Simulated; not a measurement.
# AlCu (Pm-3m): SCF with error handling in Python

Aim: an SCF with error handling, for AlCu (Pm-3m), run from a script.

All numbers are computed with an electronic-structure code through its Python package. Level of theory: DFT r2SCAN, plane waves, PAW.

## (1) Starting point

Symmetry: Pm-3m, No. 221, cubic system. The conventional cell has a = 2.998 Å, b = 2.998 Å, c = 2.998 Å, α = 90.00°, β = 90.00°, γ = 90.00°. Al (site symmetry m-3m) has 8 Cu at 2.60 Å as nearest neighbours. Cu (site symmetry m-3m) has 8 Al at 2.60 Å as nearest neighbours.

No structure file is read: the coordinates are typed or built in the script.

## (2) The script

robust_alcu.py

```python
'''Stop the SCF of AlCu from a callback once the residual is small.'''

import dft as az

system = (
    az.Lattice.cubic(2.997509)
    .space_group(221)
    .atom('Al', (0.0, 0.0, 0.0))
    .atom('Cu', (0.5, 0.5, 0.5))
)

setup = system.calculation()
setup = setup.basis(600).occupations('fermi_dirac', width=0.05)
setup = setup.kpoints(spacing=0.32)
setup = setup.functional('r2scan')

token = az.CancelToken()


def watch(event):
    if event['event'] == 'scf_iter':
        row = event['data']
        print(f'iteration {row["iter"]:2d}  Harris-Foulkes {row["harris_foulkes_ev"]:.5f} eV  residual {row["dr2_ev"]:.2e} eV')
        if row['dr2_ev'] < 1e-2:
            token.cancel()


try:
    setup.session().plan().execute(on_event=watch, cancel=token)
    print('finished before the stop was seen')
except az.CancelledError:
    print('stopped by the token')
```

## (3) The calls as engine input

The package turns the script's settings into the engine's input:

```yaml
crystal:
  lattice:
    bravais: cubic
    a: 2.997509
  space_group: 221
  atoms:
    - { symbol: Al, position: [0.0, 0.0, 0.0] }
    - { symbol: Cu, position: [0.5, 0.5, 0.5] }
basis:
  ecutwfc: 600.0
kpoints:
  mp_grid:
    kspacing: 0.32
hamiltonian:
  xc: r2scan
scf:
  occupations:
    method: fermi_dirac
    width: 0.05
```

## (4) Running it

The run is started by

```
python robust_alcu.py
```

Standard output:

```text
iteration  1  Harris-Foulkes -7172.01324 eV  residual 1.49e-01 eV
iteration  2  Harris-Foulkes -7172.07752 eV  residual 3.85e-01 eV
iteration  3  Harris-Foulkes -7171.99916 eV  residual 6.50e-03 eV
stopped by the token
```

Wall time 1.3 s (1 thread of Arm Neoverse V2, shared host); peak memory 0.35 GiB.

## (5) What the engine kept of the run

The report of the run holds:

```
             item  value
SCF cycles in all      3
            bands     15
```

## (6) Results

```
          quantity  value
runs of the engine      1
```

**Reading.** The run did not converge, so its numbers aren't properties of the system. Absolute energies stand on the zero of these potentials, so only differences at equal settings mean something. A total without «per atom» is that of the cell as typed. No spin polarisation was allowed. The structure comes from a database of computed cells and needn't be a stable or known phase.
